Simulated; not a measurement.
# Mn3CuN (Pm-3m): from the listed cell to zero pressure

Aim: the volume at which the pressure of Mn3CuN (Pm-3m) vanishes.

Program: an electronic-structure code. Level of theory: DFT PBE, scalar-relativistic, plane waves, PAW. These are calculated values, not measurements.

These runs use a low cutoff (300 eV) and a coarse mesh on purpose, to show what cheap settings give: their numbers aren't properties of the material.

## Step 1: Starting point

The structure is cubic, space group Pm-3m (No. 221). Conventional cell: a = 3.829 Å, b = 3.829 Å, c = 3.829 Å, α = 90.00°, β = 90.00°, γ = 90.00°. Mn (site symmetry 4/mmm) is surrounded by 2 N at 1.91 Å. Around Cu (site symmetry m-3m) lie 12 Mn at 2.71 Å. Around N (site symmetry m-3m) lie 6 Mn at 1.91 Å.

Structure file:

```cif
data_structure
_symmetry_space_group_name_H-M 'P 1'
_symmetry_Int_Tables_number 1
_cell_length_a 3.8288
_cell_length_b 3.8288
_cell_length_c 3.8288
_cell_angle_alpha 90.000
_cell_angle_beta 90.000
_cell_angle_gamma 90.000
_cell_volume 56.13
loop_
_atom_site_label
_atom_site_type_symbol
_atom_site_fract_x
_atom_site_fract_y
_atom_site_fract_z
_atom_site_occupancy
Mn1 Mn 0.00000 0.50000 0.50000 1
Mn2 Mn 0.50000 0.50000 0.00000 1
Mn3 Mn 0.50000 0.00000 0.50000 1
Cu1 Cu 0.00000 0.00000 0.00000 1
N1 N 0.50000 0.50000 0.50000 1
```

The moments start at Mn 3.50 μB.

## Step 2: First run, at the start cell

The input, input.yaml:

```yaml
crystal:
  lattice:
    - [3.828847, 0.0, 0.0]
    - [0.0, 3.828847, 0.0]
    - [0.0, 0.0, 3.828847]
  atoms:
    - { symbol: Mn, position: [0.0, 0.5, 0.5], spin: 3.5 }
    - { symbol: Mn, position: [0.5, 0.5, 0.0], spin: 3.5 }
    - { symbol: Mn, position: [0.5, 0.0, 0.5], spin: 3.5 }
    - { symbol: Cu, position: [0.0, 0.0, 0.0] }
    - { symbol: "N", position: [0.5, 0.5, 0.5] }
basis:
  ecutwfc: 300
  ecutrho_ratio: 4
kpoints:
  mp_grid: { grid: [4, 4, 4] }
hamiltonian:
  xc: pbe
scf:
  occupations: { method: gaussian, width: 0.05 }
output:
  forces: true
  stress: true
  eigenvalues: true
  populations: true
magnetization:
  spin_polarized: true
```

Command:

```sh
$ dft run input.yaml --threads 1 --pin off --max-ram 2560MiB --backend cpu --events-out ev --progress --plain --runs-dir out
```

Log, cut to the lines that bear on the results:

```text
Warning: basis.ecutwfc = 300 eV is below the records' recommended 420 eV, and the density's cutoff is lower with it unless basis.ecutrho_ratio is high enough to keep the records' density cutoff: compare with a run at a higher cutoff
Warning: basis.ecutrho_ratio = 4 (ecutrho = 1200 eV) is below the records' recommended 1680 eV
Warning: RAYON_NUM_THREADS=1 ignored (pool sized by the plan → 1); use --threads N
[...]
Pseudopotentials: kind: paw
Pseudopotential: Mn, paw, valence charge 15, recommended cutoff 420 eV (normal), Mn.paw
Pseudopotential: Cu, paw, valence charge 19, recommended cutoff 420 eV (normal), Cu.paw
Pseudopotential: N, paw, valence charge 5, recommended cutoff 420 eV (normal), N.paw
Functional definition: PBE
[...]
Crystal: 5 atoms, lattice volume = 56.131 Å³
Basis set: ecut = 300 eV, 691 PW (Γ), exchange–correlation on 48×48×48 points (8 copies of the dense FFT grid, shifted against one another)
Bands: 48, of which v1, the nominal top of the filled ones, is band 35 counted from 1 (34 counted from 0)
Symmetry: 48 space group operations
Space group: Pm-3m (ITA 221), of the structure as read, at distance tolerance 3.8e-5 Å
Magnetic group: BNS 221.92 (UNI 1594), of the structure as read, at distance tolerance 3.8e-5 Å
k-points: 10 of 64
[...]
Starting moments: Σ|m| = 10.5 μB on 3 of 5 sites
[...]
SCF iter   1: F=—  HF=-18703.582258 eV  |F-HF|=—  |Δ(HF+E_count)|=         —  Δρ=8.10e-2 (↑5.75e-2 ↓8.10e-2)  dr2=4.43e0  dr2_m=1.08e0  M=8.592 μB ∫|m|=8.943 μB  β_m=0.30  ethr=3.10e-3  ⟨swp⟩=5.2  Hψ=3010  notcnv=0  defer=2
[...]
spin=Collinear: Kerker preconditioning applied to the charge; magnetization (m = ρ↑ − ρ↓) channel mixes plain (no charge-response kernel on spin).
[...]
SCF iter  15: F=-18705.130310 eV  HF=-18705.130310 eV  |F-HF|=1.36e-8  |Δ(HF+E_count)|=   2.07e-8  Δρ=3.26e-6 (↑3.09e-6 ↓3.26e-6)  dr2=1.65e-8  dr2_m=4.40e-10  M=7.407 μB ∫|m|=8.076 μB  ethr=3.31e-11  ⟨swp⟩=7.0  Hψ=3289  notcnv=0
[...]
SCF converged after 15 iterations
Magnetization: 7.4072 μB (38.2036 up, 30.7964 down)
Absolute magnetization: 8.0778 μB (∫|ρ↑−ρ↓|, with the PAW one-centre terms)
Spin contamination: 0.1476 ħ² per cell (⟨S²⟩ above its minimum at these occupations)
Per-site moments (μB) at R_I (Å): [(2.1661812930303204, 0.78969969375), (2.1661812930303204, 0.78969969375), (2.1661812930303204, 0.78969969375), (0.11815461277310771, 1.11680401710313), (-0.1115804188503547, 0.78969969375)]
Free energy (F): -18705.130310 eV
[...]
E sigma→0 (E₀):  -18705.128440 eV
Entropy (-TS):   -0.003741 eV (-0.748 meV/atom)
Fermi energy:    16.486384 eV
[...]
--- Forces (eV/Å), atoms counted from 1 ---
  atom   1  Mn     0.00000000     0.00000000     0.00000000
  atom   2  Mn     0.00000000    -0.00000000    -0.00000000
  atom   3  Mn    -0.00000000    -0.00000000     0.00000000
  atom   4  Cu    -0.00000000    -0.00000000    -0.00000000
  atom   5  N      0.00000000    -0.00000000    -0.00000000
[...]
--- Stress (GPa, compression-positive) ---
       -1.675616       0.000000       0.000000
        0.000000      -1.675616       0.000000
        0.000000       0.000000      -1.675616
  P = ⅓ Tr σ = -1.6756 GPa (-16.756 kbar)
--- Band table (eV; the first three rows and the last of 20) ---
[...]
--- Löwdin populations: 5 sites ---
  site symbol       q [e]    m [muB]
     0     Mn     14.6041     2.5440
     1     Mn     14.6041     2.5440
     2     Mn     14.6041     2.5440
     3     Cu     18.7198     0.0921
     4      N      5.7095    -0.1557
  spilling = 0.010989 (of n_electrons = 69.000000)
```

Run time: 6.3 s. Hardware: 1 thread of Intel Xeon Platinum 8259CL at 2.50GHz (Skylake/Cascade Lake), shared host; peak memory 0.42 GiB.

Read off: volume 11.226 Å³/atom, pressure -1.68 GPa, a metal on this mesh, moments in the atoms' spheres Mn 2.17; Cu 0.12; N -0.11 μB.

## Step 3: A new volume, run 2

The input, input.yaml:

```yaml
crystal:
  lattice:
    - [3.8145365225, 0.0, 0.0]
    - [0.0, 3.8145365225, 0.0]
    - [0.0, 0.0, 3.8145365225]
  atoms:
    - { symbol: Mn, position: [0.0, 0.5, 0.5], spin: 2.38 }
    - { symbol: Mn, position: [0.5, 0.5, 0.0], spin: 2.38 }
    - { symbol: Mn, position: [0.5, 0.0, 0.5], spin: 2.38 }
    - { symbol: Cu, position: [0.0, 0.0, 0.0] }
    - { symbol: "N", position: [0.5, 0.5, 0.5] }
basis:
  ecutwfc: 300
  ecutrho_ratio: 4
kpoints:
  mp_grid: { grid: [4, 4, 4] }
hamiltonian:
  xc: pbe
scf:
  occupations: { method: gaussian, width: 0.05 }
output:
  forces: true
  stress: true
  eigenvalues: true
  populations: true
magnetization:
  spin_polarized: true
```

Command:

```sh
$ dft run input.yaml --threads 1 --pin off --max-ram 2560MiB --backend cpu --events-out ev --progress --plain --runs-dir out
```

Log:

```text
Warning: basis.ecutwfc = 300 eV is below the records' recommended 420 eV, and the density's cutoff is lower with it unless basis.ecutrho_ratio is high enough to keep the records' density cutoff: compare with a run at a higher cutoff
Warning: basis.ecutrho_ratio = 4 (ecutrho = 1200 eV) is below the records' recommended 1680 eV
Warning: RAYON_NUM_THREADS=1 ignored (pool sized by the plan → 1); use --threads N
Engine: dft, x86_64-unknown-linux-gnu
[... 5 set-up lines as earlier in the session ...]
  parameter kappa = 0.804
  parameter beta = 0.06672455060314922
  exchange = pbe_x(kappa = kappa, mu = beta*pi^2/3)
  correlation = pbe_c(beta = beta)
Crystal: 5 atoms, lattice volume = 55.504 Å³
Basis set: ecut = 300 eV, 691 PW (Γ), exchange–correlation on 48×48×48 points (8 copies of the dense FFT grid, shifted against one another)
Bands: 46, of which v1, the nominal top of the filled ones, is band 35 counted from 1 (34 counted from 0)
[... 2 set-up lines as earlier in the session ...]
Magnetic group: BNS 221.92 (UNI 1594), of the structure as read, at distance tolerance 3.8e-5 Å
k-points: 10 of 64
Non-local potential: Mn, projectors of the file, l = 0: 3, l = 1: 2, l = 2: 3, l = 3: 1
Non-local potential: Cu, projectors of the file, l = 0: 3, l = 1: 2, l = 2: 3, l = 3: 1
Non-local potential: N, projectors of the file, l = 0: 2, l = 1: 2, l = 2: 1
PAW form: soft (Blöchl's): semilocal exchange-correlation on the pseudo side does not see the compensation charge
PAW one-centre angular grid: Mn, 590 points (default); XC on 64 Gauss nodes
PAW one-centre angular grid: Cu, 590 points (default); XC on 64 Gauss nodes
PAW one-centre angular grid: N, 110 points (default); XC on 64 Gauss nodes
Initial density: superposition of atomic densities (chi_scale 0.1, normalization cell, long waves kept (reshape's long-wave potential 0.01 eV rms))
Starting moments: Σ|m| = 7.14 μB on 3 of 5 sites
Initial wavefunctions: pseudopotential atomic-orbital guess
Functional: x = pbe(κ = 0.804, μ = 0.2195149727645171), c = pbe(β = 0.06672455060314922)
SCF iter   1: F=—  HF=-18703.474801 eV  |F-HF|=—  |Δ(HF+E_count)|=         —  Δρ=7.22e-2 (↑4.89e-2 ↓7.22e-2)  dr2=4.32e0  dr2_m=4.78e-1  M=6.362 μB ∫|m|=6.673 μB  β_m=0.30  ethr=3.10e-3  ⟨swp⟩=4.5  Hψ=2735  notcnv=0
Mixer restart at iter 1: flushing history
preconditioner: auto → Resta (q_TF=auto, 2.829 Å⁻¹)  ε∞=17.8  [insulator: Δε(μ)=0.087 eV  Ē_g=7.393 eV  σ=0.050 eV  W_gap=0.57  n_scr=18 (ndim 8)  ℏωp=30.3 eV  f_vac=0.000  D(μ)=4.18/eV (n_scr^D=56)  ε∞_Penn≈17.8]
spin=Collinear: Resta preconditioning applied to the charge; magnetization (m = ρ↑ − ρ↓) channel mixes plain (no charge-response kernel on spin).
SCF iter   2: F=—  HF=-18703.279571 eV  |F-HF|=—  |Δ(HF+E_count)|=   1.95e-1  Δρ=3.64e-2 (↑3.64e-2 ↓1.90e-2)  dr2=1.95e-1  dr2_m=2.79e-1  M=6.853 μB ∫|m|=7.260 μB  β_m=0.30  ethr=3.10e-3  ⟨swp⟩=2.0  Hψ=1769  notcnv=0  defer=50
preconditioner: auto → Kerker (q_TF=auto, 2.829 Å⁻¹)  [metal: Δε(μ)=0.007 eV  Ē_g=7.543 eV  σ=0.050 eV  W_gap=0.08  n_scr=18 (ndim 8)  ℏωp=30.3 eV  f_vac=0.000  D(μ)=5.54/eV (n_scr^D=80)]
spin=Collinear: Kerker preconditioning applied to the charge; magnetization (m = ρ↑ − ρ↓) channel mixes plain (no charge-response kernel on spin).
SCF iter   3: F=—  HF=-18703.780759 eV  |F-HF|=—  |Δ(HF+E_count)|=   5.01e-1  Δρ=3.71e-2 (↑3.71e-2 ↓2.30e-2)  dr2=4.31e-1  dr2_m=3.49e-1  M=7.183 μB ∫|m|=7.652 μB  β_m=0.30  ethr=2.83e-4  ⟨swp⟩=2.0  Hψ=1597  notcnv=0  defer=50
SCF iter   4: F=—  HF=-18704.340526 eV  |F-HF|=—  |Δ(HF+E_count)|=   5.60e-1  Δρ=3.40e-2 (↑3.40e-2 ↓1.73e-2)  dr2=3.06e-1  dr2_m=2.83e-1  M=7.335 μB ∫|m|=7.848 μB  β_m=0.28  ethr=2.83e-4  ⟨swp⟩=2.0  Hψ=1186  notcnv=0  defer=50
SCF iter   5: F=—  HF=-18704.816108 eV  |F-HF|=—  |Δ(HF+E_count)|=   4.76e-1  Δρ=1.56e-2 (↑1.56e-2 ↓9.44e-3)  dr2=3.62e-2  dr2_m=6.56e-2  M=7.312 μB ∫|m|=7.857 μB  β_m=0.59  ethr=2.83e-4  ⟨swp⟩=2.4  Hψ=1502  notcnv=0  defer=50
SCF iter   6: F=—  HF=-18705.135822 eV  |F-HF|=—  |Δ(HF+E_count)|=         —  Δρ=6.45e-3 (↑6.45e-3 ↓5.31e-3)  dr2=3.92e-3  dr2_m=1.66e-2  M=7.406 μB ∫|m|=8.057 μB  β_m=0.59  ethr=5.24e-5  ⟨swp⟩=2.6  Hψ=1819  notcnv=0  defer=50
Mixer restart at iter 6: flushing history
SCF iter   7: F=—  HF=-18705.133762 eV  |F-HF|=—  |Δ(HF+E_count)|=   2.06e-3  Δρ=2.94e-3 (↑2.94e-3 ↓2.32e-3)  dr2=1.65e-3  dr2_m=2.76e-3  M=7.406 μB ∫|m|=8.056 μB  β_m=0.80  ethr=5.68e-6  ⟨swp⟩=1.9  Hψ=1154  notcnv=0  defer=50
SCF iter   8: F=—  HF=-18705.135078 eV  |F-HF|=—  |Δ(HF+E_count)|=   1.32e-3  Δρ=1.83e-3 (↑1.27e-3 ↓1.83e-3)  dr2=3.32e-3  dr2_m=6.34e-5  M=7.405 μB ∫|m|=8.053 μB  β_m=0.59  ethr=2.39e-6  ⟨swp⟩=2.0  Hψ=1645  notcnv=0  defer=50
SCF iter   9: F=—  HF=-18705.133852 eV  |F-HF|=—  |Δ(HF+E_count)|=   1.23e-3  Δρ=6.92e-4 (↑2.97e-4 ↓6.92e-4)  dr2=2.79e-4  dr2_m=2.76e-5  M=7.405 μB ∫|m|=8.053 μB  β_m=0.80  ethr=2.39e-6  ⟨swp⟩=2.0  Hψ=1598  notcnv=0  defer=50
SCF iter  10: F=—  HF=-18705.133915 eV  |F-HF|=—  |Δ(HF+E_count)|=   6.37e-5  Δρ=2.36e-4 (↑2.36e-4 ↓1.84e-4)  dr2=4.37e-5  dr2_m=5.28e-6  M=7.405 μB ∫|m|=8.054 μB  β_m=0.66  ethr=4.05e-7  ⟨swp⟩=2.1  Hψ=1294  notcnv=0  defer=50
SCF iter  11: F=—  HF=-18705.134149 eV  |F-HF|=—  |Δ(HF+E_count)|=   2.34e-4  Δρ=3.48e-5 (↑3.48e-5 ↓3.46e-5)  dr2=8.89e-7  dr2_m=2.97e-8  M=7.405 μB ∫|m|=8.054 μB  β_m=0.80  ethr=6.33e-8  ⟨swp⟩=2.0  Hψ=1297  notcnv=0  defer=50
SCF iter  12: F=—  HF=-18705.134151 eV  |F-HF|=—  |Δ(HF+E_count)|=   1.49e-6  Δρ=3.55e-5 (↑1.95e-5 ↓3.55e-5)  dr2=1.31e-6  dr2_m=3.93e-8  M=7.405 μB ∫|m|=8.054 μB  β_m=0.80  ethr=1.29e-9  ⟨swp⟩=2.0  Hψ=1249  notcnv=0  defer=50
SCF iter  13: F=—  HF=-18705.134151 eV  |F-HF|=—  |Δ(HF+E_count)|=   3.31e-8  Δρ=1.60e-5 (↑9.24e-6 ↓1.60e-5)  dr2=3.52e-7  dr2_m=7.99e-9  M=7.405 μB ∫|m|=8.054 μB  β_m=0.83  ethr=1.29e-9  ⟨swp⟩=2.0  Hψ=1061  notcnv=0  defer=50
SCF iter  14: F=—  HF=-18705.134151 eV  |F-HF|=—  |Δ(HF+E_count)|=   4.75e-8  Δρ=4.65e-6 (↑1.91e-6 ↓4.65e-6)  dr2=1.10e-8  dr2_m=1.95e-9  M=7.405 μB ∫|m|=8.054 μB  β_m=0.92  ethr=5.11e-10  ⟨swp⟩=2.0  Hψ=1152  notcnv=0  defer=50
SCF iter  15: F=-18705.134151 eV  HF=-18705.134151 eV  |F-HF|=5.35e-10  |Δ(HF+E_count)|=   4.81e-9  Δρ=8.35e-7 (↑6.57e-7 ↓8.35e-7)  dr2=7.05e-10  dr2_m=4.42e-11  M=7.405 μB ∫|m|=8.054 μB  ethr=1.60e-11  ⟨swp⟩=6.8  Hψ=2938  notcnv=0
SCF 1 converged in 15 iterations: F = -18705.134151 eV  dr2 = 7.05e-10
SCF converged after 15 iterations
Magnetization: 7.4046 μB (38.2023 up, 30.7977 down)
Absolute magnetization: 8.0556 μB (∫|ρ↑−ρ↓|, with the PAW one-centre terms)
Spin contamination: 0.1429 ħ² per cell (⟨S²⟩ above its minimum at these occupations)
Per-site moments (μB) at R_I (Å): [(2.156376103724696, 0.786748157765625), (2.1563761037246962, 0.786748157765625), (2.1563761037246962, 0.786748157765625), (0.12605766960160014, 1.1126299148841945), (-0.1079573097496798, 0.786748157765625)]
Free energy (F): -18705.134151 eV
Harris-Foulkes:  -18705.134151 eV  (|F-HF|=5.35e-10)
Internal energy: -18705.130248 eV  (E = F + TS)
E sigma→0 (E₀):  -18705.132199 eV
Entropy (-TS):   -0.003903 eV (-0.781 meV/atom)
Fermi energy:    16.696930 eV
--- Per-component energies (eV) ---
  E_band       = -973.725142
  E_kinetic    = 1352.514674
  E_local      = -9773.228557  (includes V_loc(G=0)·N_el)
  E_nonlocal   = 1181.673179
  E_hartree    = 4150.619382
  E_xc         = -491.846861
  E_vxc        = -630.178188  (∫ρ·V_xc dr)
  E_paw        = -5709.355628  (= ΣΔE_a)
  E_vpaw       = -1405.739458  (= ΣTr[D̂ρ^β])
  E_aug_tail   = -0.002903  (compensation charges beyond the density's cutoff)
  E_ewald      = -9415.503535
  E_smearing   = -0.003903  (= −TS)
  E_closure    = 0.000000  (closes the sum)
  Σ components = -18705.134151   (vs F -18705.134151, Δ=0.00e0)
--- Forces (eV/Å), atoms counted from 1 ---
  atom   1  Mn     0.00000000     0.00000000     0.00000000
  atom   2  Mn     0.00000000    -0.00000000     0.00000000
  atom   3  Mn     0.00000000    -0.00000000     0.00000000
  atom   4  Cu    -0.00000000    -0.00000000    -0.00000000
  atom   5  N      0.00000000    -0.00000000     0.00000000
  max |Σ_I F_I| component: 2.00e-28 eV/Å
--- Stress (GPa, compression-positive) ---
        0.632389       0.000000       0.000000
        0.000000       0.632389       0.000000
        0.000000       0.000000       0.632389
  P = ⅓ Tr σ = 0.6324 GPa (6.324 kbar)
--- Band table (eV; the first three rows and the last of 20) ---
  k-point 0 ↑: bands = ["-96.1425", "-63.8828", "-63.8259", "-63.8259", "-53.4882", "-53.4882", "-53.4882", "-32.7863", "-32.7863", "-32.7863", "-32.5093", "-32.5093", "-32.5093", "-32.4916", "-32.4916", "-32.4916", "-0.9657", "9.6045", "11.7407", "11.7407", "11.7407", "12.2616", "12.2616", "12.4342", "12.4342", "12.4342", "13.9982", "13.9982", "13.9982", "14.9621", "14.9621", "15.6091", "15.6091", "15.8820", "15.8820", "15.8820", "16.5158", "16.5893", "16.5893", "16.5893", "19.3030", "20.9471", "20.9471", "20.9471", "24.3055", "24.3055"]
[... 3 lines left out ...]
--- Löwdin populations: 5 sites ---
  site symbol       q [e]    m [muB]
     0     Mn     14.6088     2.5382
     1     Mn     14.6088     2.5382
     2     Mn     14.6088     2.5382
     3     Cu     18.7150     0.0986
     4      N      5.7022    -0.1513
  spilling = 0.010963 (of n_electrons = 69.000000)
```

Run time: 5.5 s. Hardware: 1 thread of Intel Xeon Platinum 8259CL at 2.50GHz (Skylake/Cascade Lake), shared host; peak memory 0.42 GiB.

Read off: volume 11.101 Å³/atom, pressure 0.63 GPa, a metal on this mesh, moments in the atoms' spheres Mn 2.16; Cu 0.13; N -0.11 μB.

(Continued in part 2 of 2.)
